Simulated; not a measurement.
# N on a Al(110) slab cut from the Fm-3m phase: a line through an energy map, part 4 of 4

One line of a two-coordinate grid on N on a Al(110) slab cut from the Fm-3m phase (4 atoms of substrate and one adsorbate in a 1 × 1 cell): position of N5 along the second surface vector, from above Al4 is varied, at position of N5 along the first surface vector, from above Al4 = 0.000.

DFT PBE, scalar-relativistic, plane waves, PAW. Earlier steps stand in the parts before.

### 8 Grid point (0/6, 5/10) of the map's two axes

File input.yaml:

```yaml
crystal:
  lattice:
    - [2.8567582918, 0.0, 0.0]
    - [0.0, 4.0400663207, 0.0]
    - [0.0, 0.0, 19.7432786975]
  atoms:
    - { symbol: Al, position: [0.5, 0.5, 0.2026005944] }
    - { symbol: Al, position: [0.0, 0.0, 0.2749482105] }
    - { symbol: Al, position: [0.5, 0.5, 0.3495466415] }
    - { symbol: Al, position: [0.0, 0.0, 0.417523291] }
    - { symbol: "N", position: [0.0, 0.5, 0.3901722108] }
basis:
  ecutwfc: 420
kpoints:
  mp_grid: { grid: [9, 7, 1] }
hamiltonian:
  xc: pbe
  pseudopotentials: { kind: paw, paw: { folder: soft_1 } }
scf:
  occupations: { method: gaussian, width: 0.1 }
output:
  forces: true
  eigenvalues: true
  write_density: true
  write_potential: true
  elf: true
  volumetric_format: npy
relax:
  adjacent_minimum: "off"
  f_tol: 0.025
  max_steps: 16
  constraints: [{ sites: [0, 1, 2, 3] }, { sites: [4], fix: xy }]
efield:
  axis: 3
  dipole_correction: true
  ramp_width: 0.04
```

Launch:

```console
dft run input.yaml --threads 1 --pin off --max-ram 3072MiB --backend cpu --events-out ev --progress --plain --runs-dir out
```

The program printed:

```text
[... 92 lines left out ...]
SCF 6 converged in 5 iterations: F = -2533.402971 eV  dr2 = 3.21e-8
relax step   6: F+E_penalty+E_count = -2533.40297080 eV  Δ(F+E_penalty+E_count) = -1.084e-4 eV  max|allowed force component| = 1.471e-3 eV/Å  Δτ_max = 0.0045 Å  (5 SCF iters, accepted)
WARN: The output density's exchange-correlation potential varies sharply where the density is thin. Do not read a vacuum level from v_tot or v_xc, or from such a field of the output density. On a cell that repeats whose density bears no net charge and no dipole along the vacuum's axis use v_es (v_loc + v_h of the components); under efield.dipole_correction with no amplitude use v_es + v_field, which holds any external_charges[].barrier, or the levels of the report's work_function block, which leave it out; under a non-zero efield.amplitude the vacuum is tilted and has no level; on a cell that repeats and bears such a dipole with no correction it is tilted too, and efield.dipole_correction with no amplitude gives each side of its ramp a level where efield: is served; in a cell that repeats whose density bears a net charge (total_charge, or a fill off its count) it is curved and has none; of a slab under crystal.periodic whose density bears no net charge use v_es, which has a level on each side, short of where the two are joined; of another it falls or rises all the way out and has none; of a slab beside external_charges read slab_vacuum_level instead, which it has where they leave it neutral. The grid or the basis barely resolves most such structure, and the values can differ between equally converged runs; as a rule a tighter scf.convergence.dr2_threshold does not remove it. Where the density itself ripples (under the LDA too) a higher basis.ecutwfc lessens it. The files hold the spikes' plane waves up to the density's cutoff. Files: v_tot_of_output_density and the like, and their columns of v_z.tsv (output.write_potential); v_xc_of_output_density and the like, and their columns of v_comp_z.tsv (output.write_potential_components). Measured: with its Gaussian average of σ = 0.25 Å subtracted twice, the exchange-correlation potential is over 0.1 eV at 4 of the grid points where the equally averaged density (valence and model cores) is under 1e-3 e/Å³, and 0.105 eV at the most among them, at an averaged density of 2.6e-8 e/Å³. See output.write_potential in the manual, Limitations
SCF converged after 5 iterations
Free energy (F): -2533.402971 eV
Harris-Foulkes:  -2533.402971 eV  (|F-HF|=9.52e-9)
Internal energy: -2533.396426 eV  (E = F + TS)
E sigma→0 (E₀):  -2533.399698 eV
Entropy (-TS):   -0.006545 eV (-1.309 meV/atom)
Fermi energy:    -0.167183 eV
Dipole field:    D = 0.004803 V/Å  (p = 0.006048 e·Å, saw-weighted, corrected)
Work function:   Φ+ = 3.9183 eV   Φ− = 4.0131 eV
Levels:          The Fermi level and band energies are counted from a zero that moves with the ramp; work functions are not
--- Per-component energies (eV) ---
  E_band       = -92.819064
  E_kinetic    = 216.958829
  E_local      = -3988.926634  (includes V_loc(G=0)·N_el)
  E_nonlocal   = 75.513051
  E_hartree    = 1913.495859
  E_xc         = -208.314265
  E_vxc        = -189.380319  (∫ρ·V_xc dr)
  E_paw        = -2005.389157  (= ΣΔE_a)
  E_vpaw       = -33.922099  (= ΣTr[D̂ρ^β])
  E_aug_tail   = 0.000833  (compensation charges beyond the density's cutoff)
  E_efield     = 0.000015  (sawtooth field / dipole correction)
  E_vefield    = -0.049109  (∫n·V_field dr)
  E_ewald      = 1463.265044
  E_smearing   = -0.006545  (= −TS)
  E_closure    = 0.000000  (closes the sum)
  Σ components = -2533.402971   (vs F -2533.402971, Δ=0.00e0)
--- Forces (eV/Å), atoms counted from 1 ---
  atom   1  Al     0.00000000     0.00000000     0.42677391
  atom   2  Al     0.00000000     0.00000000    -0.63257023
  atom   3  Al     0.00000000     0.00000000     0.16371307
  atom   4  Al     0.00000000     0.00000000     0.04342359
  atom   5  N      0.00000000     0.00000000    -0.00147073
  max |Σ_I F_I| component: 1.30e-4 eV/Å
--- Band table (eV; the first three rows and the last of 20) ---
  k-point 0: bands = ["-15.9689", "-9.6196", "-6.2799", "-5.7793", "-4.6150", "-2.6839", "-1.9720", "-1.3755", "-0.1214", "0.5604", "2.0267", "2.3214", "3.5305", "3.7925"]
  k-point 1: bands = ["-15.9128", "-9.4727", "-6.8692", "-5.9429", "-3.8313", "-2.9369", "-2.2629", "-1.9588", "-0.1179", "1.4341", "1.8093", "2.7090", "3.8414", "3.9466"]
  k-point 2: bands = ["-15.7793", "-9.1176", "-7.7778", "-5.5703", "-4.8950", "-2.8521", "-1.9286", "-1.5749", "-0.9957", "1.5085", "2.1506", "4.0086", "4.3272", "4.5257"]
  k-point 19: bands = ["-14.5950", "-6.4386", "-6.2073", "-4.6264", "-3.8718", "-3.1211", "-2.3767", "-1.9557", "-1.0589", "0.2303", "0.7922", "1.7460", "2.6702", "3.5019"]
--- Relaxed structure (6 steps of the walk, 6 accepted, 0 SCFs on fresh bases) ---
  F+E_penalty+E_count = -2533.40297080 eV   max|allowed force component| = 1.471e-3 eV/Å
  atoms:
    - { symbol: Al, position: [0.5, 0.5, 0.2026005944] }
    - { symbol: Al, position: [0.0, 0.0, 0.2749482105] }
    - { symbol: Al, position: [0.5, 0.5, 0.3495466415] }
    - { symbol: Al, position: [0.0, 0.0, 0.4175232910000001] }
    - { symbol: N, position: [0.0, 0.5, 0.4110846581302523] }
```

Run time: 39 s. Hardware: 1 thread of Arm Neoverse V2, shared host; peak memory 0.39 GiB.

Over 6 steps the energy fell by 1.107 eV, and no atom moved more than 0.41 Å.

This gives work function 3.92 eV (top face), 4.01 eV (bottom face); dipole along +c 0.006 e·Å per cell.

Plane-averaged electrostatic potential energy of an electron across the slab, counted from the Fermi level:

(z (Å), V (eV)): (0.00, 4.01), (0.29, 4.01), (0.58, 4.01), (0.88, 4.00), (1.17, 3.99), (1.46, 3.96), (1.75, 3.89), (2.05, 3.76), (2.34, 3.48), (2.63, 2.93), (2.92, 1.84), (3.22, -0.32), (3.51, -2.21), (3.80, -2.43), (4.09, -2.76), (4.39, -4.19), (4.68, -5.22), (4.97, -4.50), (5.26, -3.22), (5.56, -3.02), (5.85, -4.14), (6.14, -4.95), (6.43, -4.48), (6.73, -3.45), (7.02, -3.35), (7.31, -4.92), (7.60, -7.57), (7.90, -8.76), (8.19, -7.86), (8.48, -5.76), (8.77, -2.72), (9.07, 0.16), (9.36, 2.19), (9.65, 3.10), (9.94, 3.53), (10.24, 3.73), (10.53, 3.83), (10.82, 3.88), (11.11, 3.90), (11.41, 3.91), (11.70, 3.91), (11.99, 3.92), (12.28, 3.92), (12.58, 3.92), (12.87, 3.92), (13.16, 3.92), (13.45, 3.92), (13.75, 3.92), (14.04, 3.92)

Density in a lattice plane of the grid's cell (edges 2.86 and 19.74 Å, at 0.500 of the third edge), which holds Al and N.

Ten even steps from ' ' (0.00 e/Å³) to '@' (3.28 e/Å³):
```
            
            
            
            
            
            
            
            
            
            
::..      ..
@@**..  ..**
            
            
            
            
            
            
            
            
```
Columns run along the first of these edges and rows up along the second, over one cell in 6 and 20 even steps from the bottom left corner. Atoms in the plane (fractional): Al at (0.50, 0.20), Al at (0.50, 0.35), N at (0.00, 0.41).

ELF in the same plane.

Ten even steps from '0' (0.00) to '9' (0.86):
```
000000
000000
000000
000000
000000
000000
000000
000000
000000
210001
984048
298289
450205
247874
345554
991819
899999
235653
000000
000000
```
Columns run along the first of these edges and rows up along the second, over one cell in 6 and 20 even steps from the bottom left corner. Atoms in the plane (fractional): Al at (0.50, 0.20), Al at (0.50, 0.35), N at (0.00, 0.41).

Both are smooth fields of the valence electrons: close to the nuclei they are not physical.

Outside the cores ELF peaks at 0.89 beside Al, off the lines to its neighbours, 1.1 Å from Al; 0.88 on the N–Al line, 0.7 Å from N.

### 9 Results

What follows sums up all 4 parts.

| position of N5 along the second surface vector, from above Al4 | step | energy (eV) | slope (eV per unit fraction) | height above the surface (Å) | work function of the top face (eV) | dipole moment (e·Å) |
| --- | --- | --- | --- | --- | --- | --- |
| 0.0 | 3 | 4.40 | 0.0 | 1.79 | 8.50 | −0.29 |
| 0.1 | 4 | 4.37 | −0.7 | 1.74 | 8.44 | −0.28 |
| 0.2 | 5 | 4.24 | −2.2 | 1.58 | 8.21 | −0.27 |
| 0.3 | 6 | 3.77 | −7.9 | 1.24 | 7.52 | −0.22 |
| 0.4 | 7 | 0.73 | −17.4 | −0.34 | 4.13 | 0.01 |
| 0.5 | 8 | 0.00 | 0.0 | −0.13 | 3.92 | 0.01 |
| 0.6 | – | 0.73 | 17.4 | −0.34 | 4.13 | 0.01 |
| 0.7 | – | 3.77 | 7.9 | 1.24 | 7.52 | −0.22 |
| 0.8 | – | 4.24 | 2.2 | 1.58 | 8.21 | −0.27 |
| 0.9 | – | 4.37 | 0.7 | 1.74 | 8.44 | −0.28 |

Energies count from the lowest point of the line. Rows without a step come from runs not printed here or follow by symmetry. Slopes come from the forces (and the stress, where the cell changes), not from differences of energies.

What this shows: Along the line the energy is lowest at 0.5. The highest point computed, at 0.0, lies 4.40 eV above the lowest. This is one cut through a surface in two coordinates; it holds the lowest point sampled, which need not be a minimum. The final runs have no spin polarisation, so no magnetic state was tried and one may lie lower.
